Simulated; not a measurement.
# CH₄GeS: single points with varied inputs

Aim: run CH₄GeS under a spread of inputs, and see what each costs and gives.

The runs use an electronic-structure code, Gaussian basis; the settings change from run to run.

## Step 1: The molecule

An earlier PBE0-D4/def2-TZVP relaxation fixed the geometry.

SMILES `S=[CH][GeH3]`, 7 atoms, charge 0, spin multiplicity 1.

Atoms are counted from 1 here; the program's logs count them from 0.

Bond lengths: S1–C2 1.607 Å, C2–Ge3 1.962 Å, C2–H4 1.094 Å, Ge3–H5 1.539 Å, Ge3–H6 1.539 Å, Ge3–H7 1.530 Å. Angles: S1–C2–Ge3 124.3°, S1–C2–H4 119.0°, Ge3–C2–H4 116.6°, C2–Ge3–H5 108.7°, C2–Ge3–H6 108.7°, C2–Ge3–H7 108.6°, H5–Ge3–H6 108.4°, H5–Ge3–H7 111.2°, H6–Ge3–H7 111.2°.

## Step 2: RPA/aug-cc-pVDZ

Options: relativity set to none, correlated electrons set to outside_noble_gas.

in.yaml reads:

```yaml
crystal:
  periodic: [false, false, false]
  atoms:
    - {symbol: S, position_ang: [0.113391, -2.333919, 0.621455]}
    - {symbol: C, position_ang: [-0.561651, -0.986623, 0.064683]}
    - {symbol: Ge, position_ang: [0.366374, 0.736058, -0.085325]}
    - {symbol: H, position_ang: [-1.607196, -1.010197, -0.257201]}
    - {symbol: H, position_ang: [0.334105, 1.187141, -1.556243]}
    - {symbol: H, position_ang: [-0.388401, 1.777984, 0.758936]}
    - {symbol: H, position_ang: [1.804577, 0.561457, 0.407995]}
basis:
  gaussian: {orbitals: aug-cc-pVDZ}
hamiltonian: {xc: {name: HF}, pseudopotentials: {relativity: none}}
correlation: {method: rpa, electrons: outside_noble_gas}
```

Run with:

```
$ dft run in.yaml --threads 2 --pin off --events-out ev --progress --plain --max-ram 4352MiB
```

The program printed:

```text
Functional definition: HF
  name "HF"
  cite "Fock, Z. Phys. 61, 126 (1930) doi:10.1007/BF01340294"
  parent pbe
  exchange = exact_x
  correlation = 0
1262 factors; integrals over basis functions are off by at most 1.0e-3 eV
mean field evaluation 1: about -68381.6641 eV, gradient 1.6e1 eV
mean field evaluation 2: about -68381.6911 eV, gradient 1.6e1 eV
mean field evaluation 4: about -68382.8550 eV, gradient 2.9e0 eV
mean field evaluation 8: about -68382.8828 eV, gradient 1.5e-1 eV
mean field -68382.88296505 eV, -2513.0245973828 hartree, gradient 3.1e-6 eV, S^2 0.000000; 0 other end points of the search recorded, 0 dependent functions left out; unrestricted orbitals would lower it
mean field evaluation 16: about -68382.9232 eV, gradient 2.3e-1 eV
20 core orbitals not correlated: weight in the atoms' cores, before any rotation towards them, 0.999 or more for the frozen orbitals, at most 0.000 for the correlated occupied ones
reference -68382.88296505 eV, -2513.0245973828 hartree; 9, 9 occupied and 93, 93 virtual orbitals, 1262 factors
Total energy: -68395.20414484 eV, -2513.4773923886 hartree
```

It took 3.2 s on 2 threads of Arm Neoverse V1, shared host; peak memory 0.36 GiB.

## Step 3: SVWN5/def2-mTZVP

This run has atoms shaken by 0.15 Å.

in.yaml reads:

```yaml
crystal:
  periodic: [false, false, false]
  atoms:
    - {symbol: S, position_ang: [0.198152, -2.035910, 0.638559]}
    - {symbol: C, position_ang: [-0.720881, -1.075650, -0.006026]}
    - {symbol: Ge, position_ang: [0.341925, 0.836409, -0.268343]}
    - {symbol: H, position_ang: [-1.816624, -0.983373, -0.300428]}
    - {symbol: H, position_ang: [0.313537, 1.152559, -1.709109]}
    - {symbol: H, position_ang: [-0.332327, 1.722015, 0.789630]}
    - {symbol: H, position_ang: [1.916927, 0.843780, 0.482239]}
basis:
  gaussian: {orbitals: def2-mTZVP}
hamiltonian: {xc: {name: SVWN5}}
```

The command is unchanged.

The program printed:

```text
Functional definition: SVWN5
  name "SVWN5"
  cite "Dirac, Proc. Camb. Phil. Soc. 26, 376 (1930) doi:10.1017/S0305004100016108"
  cite "Slater, Phys. Rev. 81, 385 (1951) doi:10.1103/PhysRev.81.385"
  cite "Vosko, Wilk & Nusair, Can. J. Phys. 58, 1200 (1980) doi:10.1139/p80-159"
  exchange = slater_x
  correlation = vwn5_c
929 factors; their error is unknown
mean field evaluation 1: about -68311.5738 eV, gradient 6.4e1 eV
mean field evaluation 2: about -68283.3101 eV, gradient 1.1e2 eV
mean field evaluation 4: about -68319.5786 eV, gradient 1.3e1 eV
mean field evaluation 8: about -68319.9308 eV, gradient 1.8e-1 eV
mean field evaluation 16: about -68319.9006 eV, gradient 1.1e-4 eV
mean field -68319.90059016 eV, -2510.7100377966 hartree, gradient 3.1e-5 eV, S^2 0.000000; 0 other end points of the search recorded, 0 dependent functions left out
reference -68319.90062571 eV, -2510.7100391028 hartree; 29, 29 occupied and 60, 60 virtual orbitals, 929 factors
Total energy: -68319.90062571 eV, -2510.7100391028 hartree
```

Wall time 0.75 s (2 threads of Arm Neoverse V1, shared host); peak memory 0.36 GiB.

## Step 4: B2PLYP/cc-pVTZ

Options: unrestricted orbitals.

in.yaml reads:

```yaml
crystal:
  periodic: [false, false, false]
  atoms:
    - {symbol: S, position_ang: [0.113391, -2.333919, 0.621455]}
    - {symbol: C, position_ang: [-0.561651, -0.986623, 0.064683]}
    - {symbol: Ge, position_ang: [0.366374, 0.736058, -0.085325]}
    - {symbol: H, position_ang: [-1.607196, -1.010197, -0.257201]}
    - {symbol: H, position_ang: [0.334105, 1.187141, -1.556243]}
    - {symbol: H, position_ang: [-0.388401, 1.777984, 0.758936]}
    - {symbol: H, position_ang: [1.804577, 0.561457, 0.407995]}
basis:
  gaussian: {orbitals: cc-pVTZ}
magnetization: {spin_polarized: true, initial_magnetization: 0}
hamiltonian: {xc: {name: B2PLYP}}
output: {forces: true}
```

Same command.

The program printed, shortened:

```text
Functional definition: B2PLYP
  name "B2PLYP"
  cite "Grimme, J. Chem. Phys. 124, 034108 (2006) doi:10.1063/1.2148954"
  cite "Becke, Phys. Rev. A 38, 3098 (1988) doi:10.1103/PhysRevA.38.3098"
  cite "Lee, Yang & Parr, Phys. Rev. B 37, 785 (1988) doi:10.1103/PhysRevB.37.785"
[...]
955 factors; integrals over basis functions are off by at most 9.6e-4 eV
[...]
mean field -68436.60810261 eV, -2514.9989597718 hartree, gradient 8.8e-6 eV, S^2 0.000000; 4 other end points of the search recorded, 0 dependent functions left out
15 core orbitals not correlated: weight in the atoms' cores, before any rotation towards them, 1.000 or more for the frozen orbitals, at most 0.000 for the correlated occupied ones
reference -68436.60825794 eV, -2514.9989654802 hartree; 14, 14 occupied and 134, 134 virtual orbitals, 955 factors
second order -18.25596384 eV of doubles, -0.00000000 eV of singles
[...]
Total energy: -68441.53736818 eV, -2515.1801069403 hartree
Atom 0 at     0.113391    -2.333919     0.621455 Å, force     0.252845    -0.554487     0.221236 eV/Å
Atom 1 at    -0.561651    -0.986623     0.064683 Å, force    -0.384585     0.487074    -0.245220 eV/Å
Atom 2 at     0.366374     0.736058    -0.085325 Å, force     0.059804     0.175157    -0.026649 eV/Å
Atom 3 at    -1.607196    -1.010197    -0.257201 Å, force     0.113782    -0.001661     0.036183 eV/Å
Atom 4 at     0.334105     1.187141    -1.556243 Å, force     0.011042    -0.037923     0.133551 eV/Å
Atom 5 at    -0.388401     1.777984     0.758936 Å, force     0.075695    -0.090817    -0.073459 eV/Å
Atom 6 at     1.804577     0.561457     0.407995 Å, force    -0.128584     0.022658    -0.045642 eV/Å
Dipole moment:    -0.129275     0.278120    -0.111740 e Å
```

It took 32 s on 2 threads of Arm Neoverse V1, shared host; peak memory 0.85 GiB.

Largest force 0.667 eV/Å, dipole 1.57 D, ⟨S²⟩ 0.000.

## Step 5: PBE0/def2-TZVPD

This run has D3(BJ) dispersion.

in.yaml, as its differences from that of step 4:

```diff
@@ -11,5 +11,4 @@
 basis:
-  gaussian: {orbitals: cc-pVTZ}
-magnetization: {spin_polarized: true, initial_magnetization: 0}
-hamiltonian: {xc: {name: B2PLYP}}
+  gaussian: {orbitals: def2-TZVPD}
+hamiltonian: {xc: {name: PBE0}, dispersion: d3bj}
 output: {forces: true}
```

The command is unchanged.

The program printed, shortened:

```text
Functional definition: PBE0
  name "PBE0"
  cite "Adamo & Barone, J. Chem. Phys. 110, 6158 (1999) doi:10.1063/1.478522"
  cite "Perdew, Burke & Ernzerhof, Phys. Rev. Lett. 77, 3865 (1996) doi:10.1103/PhysRevLett.77.3865"
  parent pbe
[...]
1119 factors; their error is unknown
[...]
mean field -68443.00389168 eV, -2515.2340006851 hartree, gradient 1.0e-5 eV, S^2 0.000000; 0 other end points of the search recorded, 0 dependent functions left out
[...]
reference -68443.00393341 eV, -2515.2340022186 hartree; 29, 29 occupied and 144, 144 virtual orbitals, 1119 factors
Total energy: -68443.13372246 eV, -2515.2387718782 hartree
Atom 0 at     0.113391    -2.333919     0.621455 Å, force    -0.002342    -0.007054     0.000982 eV/Å
Atom 1 at    -0.561651    -0.986623     0.064683 Å, force    -0.006805     0.006215    -0.003524 eV/Å
Atom 2 at     0.366374     0.736058    -0.085325 Å, force     0.010296     0.015919    -0.001467 eV/Å
Atom 3 at    -1.607196    -1.010197    -0.257201 Å, force     0.007221    -0.003348     0.003185 eV/Å
Atom 4 at     0.334105     1.187141    -1.556243 Å, force    -0.002933    -0.004574    -0.000535 eV/Å
Atom 5 at    -0.388401     1.777984     0.758936 Å, force    -0.003372    -0.004263     0.000992 eV/Å
Atom 6 at     1.804577     0.561457     0.407995 Å, force    -0.002066    -0.002896     0.000366 eV/Å
Dipole moment:    -0.131500     0.301009    -0.118288 e Å
```

Run time: 5.5 s. Hardware: 2 threads of Arm Neoverse V1, shared host; peak memory 0.41 GiB.

Largest force 0.019 eV/Å, dipole 1.68 D.

## Step 6: LC-wPBE/x2c-TZVPPall

in.yaml, as its differences from that of step 5:

```diff
@@ -11,4 +11,3 @@
 basis:
-  gaussian: {orbitals: def2-TZVPD}
-hamiltonian: {xc: {name: PBE0}, dispersion: d3bj}
-output: {forces: true}
+  gaussian: {orbitals: x2c-TZVPPall}
+hamiltonian: {xc: {name: LC-wPBE}}
```

Same command.

The program printed, shortened:

```text
Functional definition: LC-wPBE
  name "LC-wPBE"
  cite "Vydrov & Scuseria, J. Chem. Phys. 125, 234109 (2006) doi:10.1063/1.2409292"
  cite "Heyd & Scuseria, J. Chem. Phys. 120, 7274 (2004) doi:10.1063/1.1668634"
  cite "Ernzerhof & Perdew, J. Chem. Phys. 109, 3313 (1998) doi:10.1063/1.476928"
  cite "Perdew, Burke & Ernzerhof, Phys. Rev. Lett. 77, 3865 (1996) doi:10.1103/PhysRevLett.77.3865"
  parent pbe
[...]
1088 factors; their error is unknown
298 factors; integrals over basis functions are off by at most 2.0e-5 eV
[...]
mean field -69068.24051283 eV, -2538.2110227115 hartree, gradient 4.8e-5 eV, S^2 0.000000; 0 other end points of the search recorded, 0 dependent functions left out
reference -69068.24051283 eV, -2538.2110227117 hartree; 29, 29 occupied and 148, 148 virtual orbitals, 1088 factors
Total energy: -69068.24051283 eV, -2538.2110227117 hartree
Relativity: scalar
```

It took 3.2 s on 2 threads of Arm Neoverse V1, shared host; peak memory 0.36 GiB.

## Step 7: wB97M-V/cc-pVDZ

in.yaml, as its differences from that of step 6:

```diff
@@ -11,3 +11,3 @@
 basis:
-  gaussian: {orbitals: x2c-TZVPPall}
-hamiltonian: {xc: {name: LC-wPBE}}
+  gaussian: {orbitals: cc-pVDZ}
+hamiltonian: {xc: {name: wB97M-V}}
```

Same command.

The program printed, shortened:

```text
Functional definition: wB97M-V
  name "wB97M-V"
  cite "Mardirossian & Head-Gordon, J. Chem. Phys. 144, 214110 (2016) doi:10.1063/1.4952647"
  cite "Becke, J. Chem. Phys. 107, 8554 (1997) doi:10.1063/1.475007"
  cite "Vydrov & Van Voorhis, J. Chem. Phys. 133, 244103 (2010) doi:10.1063/1.3521275"
  # Of w^i u^j: cxij and so on, Table III.
[...]
  gx(w, u) = 1 - cx + cx01*u + cx10*w
  gss(w, u) = css00 + css04*u^4 + css10*w + css20*w^2 + css43*w^4*u^3
  gos(w, u) = cos00 + cos10*w + (cos20 + cos21*u)*w^2 + (cos60 + cos61*u)*w^6
[...]
      + integral(e_c_pw_mod_opposite_spin*gos(b97_w_opposite, b97_u_opposite)) + vv10(b, c)
825 factors; integrals over basis functions are off by at most 9.7e-4 eV
251 factors; integrals over basis functions are off by at most 5.0e-6 eV
[...]
mean field -68449.22181458 eV, -2515.4625051367 hartree, gradient 4.4e-5 eV, S^2 0.000000; 0 other end points of the search recorded, 0 dependent functions left out
reference -68449.22185347 eV, -2515.4625065659 hartree; 29, 29 occupied and 50, 50 virtual orbitals, 825 factors
Total energy: -68449.22185347 eV, -2515.4625065659 hartree
```

It took 7.5 s on 2 threads of Arm Neoverse V1, shared host; peak memory 0.36 GiB.

## Step 8: CAM-B3LYP/def2-mTZVP

Options: atoms shaken by 0.03 Å, D4 dispersion, high accuracy.

in.yaml reads:

```yaml
crystal:
  periodic: [false, false, false]
  atoms:
    - {symbol: S, position_ang: [0.103622, -2.385234, 0.625423]}
    - {symbol: C, position_ang: [-0.583854, -0.985271, 0.080419]}
    - {symbol: Ge, position_ang: [0.315775, 0.715549, -0.119492]}
    - {symbol: H, position_ang: [-1.616120, -0.980298, -0.238927]}
    - {symbol: H, position_ang: [0.357007, 1.207267, -1.574223]}
    - {symbol: H, position_ang: [-0.405482, 1.800521, 0.702195]}
    - {symbol: H, position_ang: [1.804913, 0.589933, 0.419089]}
basis:
  gaussian: {orbitals: def2-mTZVP}
hamiltonian: {xc: {name: CAM-B3LYP}, dispersion: d4}
accuracy: high
output: {forces: true}
```

Same command.

The program printed, shortened:

```text
Functional definition: CAM-B3LYP
  name "CAM-B3LYP"
  cite "Yanai, Tew & Handy, Chem. Phys. Lett. 393, 51 (2004) doi:10.1016/j.cplett.2004.06.011"
  cite "Iikura, Tsuneda, Yanai & Hirao, J. Chem. Phys. 115, 3540 (2001) doi:10.1063/1.1383587"
  cite "Becke, Phys. Rev. A 38, 3098 (1988) doi:10.1103/PhysRevA.38.3098"
  cite "Lee, Yang & Parr, Phys. Rev. B 37, 785 (1988) doi:10.1103/PhysRevB.37.785"
  cite "Vosko, Wilk & Nusair, Can. J. Phys. 58, 1200 (1980) doi:10.1139/p80-159"
[...]
  # Exact exchange under (alpha + beta erf(omega r))/r, Becke's under what is left of 1/r.
[...]
1740 factors; integrals over basis functions are off by at most 4.7e-9 eV
389 factors; integrals over basis functions are off by at most 2.1e-9 eV
[...]
mean field -68457.60816042 eV, -2515.7706976619 hartree, gradient 5.4e-8 eV, S^2 0.000000; 0 other end points of the search recorded, 0 dependent functions left out
[...]
reference -68457.60818034 eV, -2515.7706983940 hartree; 29, 29 occupied and 60, 60 virtual orbitals, 1740 factors
Total energy: -68457.72907736 eV, -2515.7751412776 hartree
Atom 0 at     0.103622    -2.385234     0.625423 Å, force    -0.695897     1.320324    -0.478995 eV/Å
Atom 1 at    -0.583854    -0.985271     0.080419 Å, force     0.680294    -1.374278     0.312508 eV/Å
Atom 2 at     0.315775     0.715549    -0.119492 Å, force     1.418590     0.624952     0.509131 eV/Å
Atom 3 at    -1.616120    -0.980298    -0.238927 Å, force    -0.342261    -0.257592     0.030717 eV/Å
Atom 4 at     0.357007     1.207267    -1.574223 Å, force    -0.117552    -0.183615    -0.012244 eV/Å
Atom 5 at    -0.405482     1.800521     0.702195 Å, force    -0.063316    -0.141239    -0.036517 eV/Å
Atom 6 at     1.804913     0.589933     0.419089 Å, force    -0.879858     0.011448    -0.324600 eV/Å
Dipole moment:    -0.177334     0.282485    -0.143741 e Å
```

Run time: 7.5 s. Hardware: 2 threads of Arm Neoverse V1, shared host; peak memory 0.36 GiB.

Largest force 1.632 eV/Å, dipole 1.74 D.

## Step 9: wB97/pcseg-2

This run has multiplicity 3.

in.yaml reads:

```yaml
crystal:
  periodic: [false, false, false]
  atoms:
    - {symbol: S, position_ang: [0.113391, -2.333919, 0.621455]}
    - {symbol: C, position_ang: [-0.561651, -0.986623, 0.064683]}
    - {symbol: Ge, position_ang: [0.366374, 0.736058, -0.085325]}
    - {symbol: H, position_ang: [-1.607196, -1.010197, -0.257201]}
    - {symbol: H, position_ang: [0.334105, 1.187141, -1.556243]}
    - {symbol: H, position_ang: [-0.388401, 1.777984, 0.758936]}
    - {symbol: H, position_ang: [1.804577, 0.561457, 0.407995]}
basis:
  gaussian: {orbitals: pcseg-2}
magnetization: {spin_polarized: true, initial_magnetization: 2}
hamiltonian: {xc: {name: wB97}}
```

The command is unchanged.

The program printed, shortened:

```text
Functional definition: wB97
  name "wB97"
  cite "Chai & Head-Gordon, J. Chem. Phys. 128, 084106 (2008) doi:10.1063/1.2834918"
  cite "Becke, J. Chem. Phys. 107, 8554 (1997) doi:10.1063/1.475007"
[...]
  # The coefficients of nought are those of the uniform gas.
[...]
      + integral(e_c_pw_opposite_spin*poly(b97_u_opposite, 1, cos1, cos2, cos3, cos4))
990 factors; their error is unknown
292 factors; integrals over basis functions are off by at most 3.1e-5 eV
[...]
mean field -68459.07418746 eV, -2515.8245731622 hartree, gradient 2.3e-5 eV, S^2 2.011445; 0 other end points of the search recorded, 0 dependent functions left out
reference -68459.07417575 eV, -2515.8245727317 hartree; 30, 28 occupied and 133, 135 virtual orbitals, 990 factors
Total energy: -68459.07417575 eV, -2515.8245727317 hartree
```

It took 15 s on 2 threads of Arm Neoverse V1, shared host; peak memory 0.38 GiB.

⟨S²⟩ 2.011.

## Step 10: CAM-B3LYP/aug-cc-pVTZ

Options: atoms shaken by 0.03 Å, density fitting with def2-universal-jkfit, D3(BJ) with three-body dispersion, high accuracy.

in.yaml reads:

```yaml
crystal:
  periodic: [false, false, false]
  atoms:
    - {symbol: S, position_ang: [0.089775, -2.292242, 0.676447]}
    - {symbol: C, position_ang: [-0.583476, -0.983835, 0.062678]}
    - {symbol: Ge, position_ang: [0.387247, 0.720446, -0.059551]}
    - {symbol: H, position_ang: [-1.629340, -0.995335, -0.237261]}
    - {symbol: H, position_ang: [0.318626, 1.209051, -1.534522]}
    - {symbol: H, position_ang: [-0.297123, 1.783718, 0.769264]}
    - {symbol: H, position_ang: [1.784312, 0.577310, 0.432478]}
basis:
  gaussian: {orbitals: aug-cc-pVTZ, fitting: {mean_field: def2-universal-jkfit}}
hamiltonian: {xc: {name: CAM-B3LYP}, dispersion: d3bjatm}
accuracy: high
output: {forces: true}
```

Same command.

The program printed, shortened:

```text
Functional definition: CAM-B3LYP
  name "CAM-B3LYP"
  cite "Yanai, Tew & Handy, Chem. Phys. Lett. 393, 51 (2004) doi:10.1016/j.cplett.2004.06.011"
  cite "Iikura, Tsuneda, Yanai & Hirao, J. Chem. Phys. 115, 3540 (2001) doi:10.1063/1.1383587"
  cite "Becke, Phys. Rev. A 38, 3098 (1988) doi:10.1103/PhysRevA.38.3098"
  cite "Lee, Yang & Parr, Phys. Rev. B 37, 785 (1988) doi:10.1103/PhysRevB.37.785"
  cite "Vosko, Wilk & Nusair, Can. J. Phys. 58, 1200 (1980) doi:10.1139/p80-159"
[...]
  # Exact exchange under (alpha + beta erf(omega r))/r, Becke's under what is left of 1/r.
[...]
541 factors; integrals over basis functions are off by at most 1.1e0 eV
541 factors; integrals over basis functions are off by at most 3.9e-3 eV
[...]
mean field -68459.33089049 eV, -2515.8340068243 hartree, gradient 4.9e-8 eV, S^2 0.000000; 0 other end points of the search recorded, 0 dependent functions left out
[...]
reference -68459.33091296 eV, -2515.8340076502 hartree; 29, 29 occupied and 218, 218 virtual orbitals, 541 factors
Total energy: -68459.45762107 eV, -2515.8386640874 hartree
Atom 0 at     0.089775    -2.292242     0.676447 Å, force     0.142025    -0.623297     0.147352 eV/Å
Atom 1 at    -0.583476    -0.983835     0.062678 Å, force     0.006574     0.680992     0.130887 eV/Å
Atom 2 at     0.387247     0.720446    -0.059551 Å, force    -0.608677     0.208566    -0.864938 eV/Å
Atom 3 at    -1.629340    -0.995335    -0.237261 Å, force     0.014160    -0.045461    -0.098211 eV/Å
Atom 4 at     0.318626     1.209051    -1.534522 Å, force     0.108400    -0.159866     0.331375 eV/Å
Atom 5 at    -0.297123     1.783718     0.769264 Å, force    -0.288621     0.167573     0.233752 eV/Å
Atom 6 at     1.784312     0.577310     0.432478 Å, force     0.626139    -0.228507     0.119783 eV/Å
Dipole moment:    -0.121568     0.275771    -0.102903 e Å
```

Wall time 17 s (2 threads of Arm Neoverse V1, shared host); peak memory 0.69 GiB.

Largest force 1.078 eV/Å, dipole 1.53 D.

## Step 11: All runs side by side

| level | charge | multiplicity | geometry | functions | energy (eV) | time |
| --- | --- | --- | --- | --- | --- | --- |
| RPA/aug-cc-pVDZ | 0 | 1 | relaxed | 122 | -68395.204 | 3.2 s |
| SVWN5/def2-mTZVP | 0 | 1 | shaken | 89 | -68319.901 | 0.75 s |
| B2PLYP/cc-pVTZ | 0 | 1 | relaxed | 163 | -68441.537 | 32 s |
| PBE0/def2-TZVPD | 0 | 1 | relaxed | 173 | -68443.134 | 5.5 s |
| LC-wPBE/x2c-TZVPPall | 0 | 1 | relaxed | 177 | -69068.241 | 3.2 s |
| wB97M-V/cc-pVDZ | 0 | 1 | relaxed | 79 | -68449.222 | 7.5 s |
| CAM-B3LYP/def2-mTZVP | 0 | 1 | shaken | 89 | -68457.729 | 7.5 s |
| wB97/pcseg-2 | 0 | 3 | relaxed | 163 | -68459.074 | 15 s |
| CAM-B3LYP/aug-cc-pVTZ | 0 | 1 | shaken | 247 | -68459.458 | 17 s |

## Step 12: What came out

```
                                         quantity                     value
                                             runs                         9
                                         quickest  SVWN5/def2-mTZVP, 0.75 s
                                          slowest      B2PLYP/cc-pVTZ, 32 s
spread of total energies, same state and geometry                  673.0 eV
                  dipole, same state and geometry            1.57 to 1.68 D
```

**Reading.** B2PLYP/cc-pVTZ took 43 times as long as SVWN5/def2-mTZVP. Total energies of the same state differ by 673 eV between levels (basis, cores and relativity included), so only differences within one level mean anything. At the PBE0-D4/def2-TZVP geometry and in the same state, other levels leave forces up to 0.67 eV/Å (B2PLYP/cc-pVTZ), against 1.6 eV/Å where the atoms were moved. The dipole changes by 7 % between the lowest and highest value.
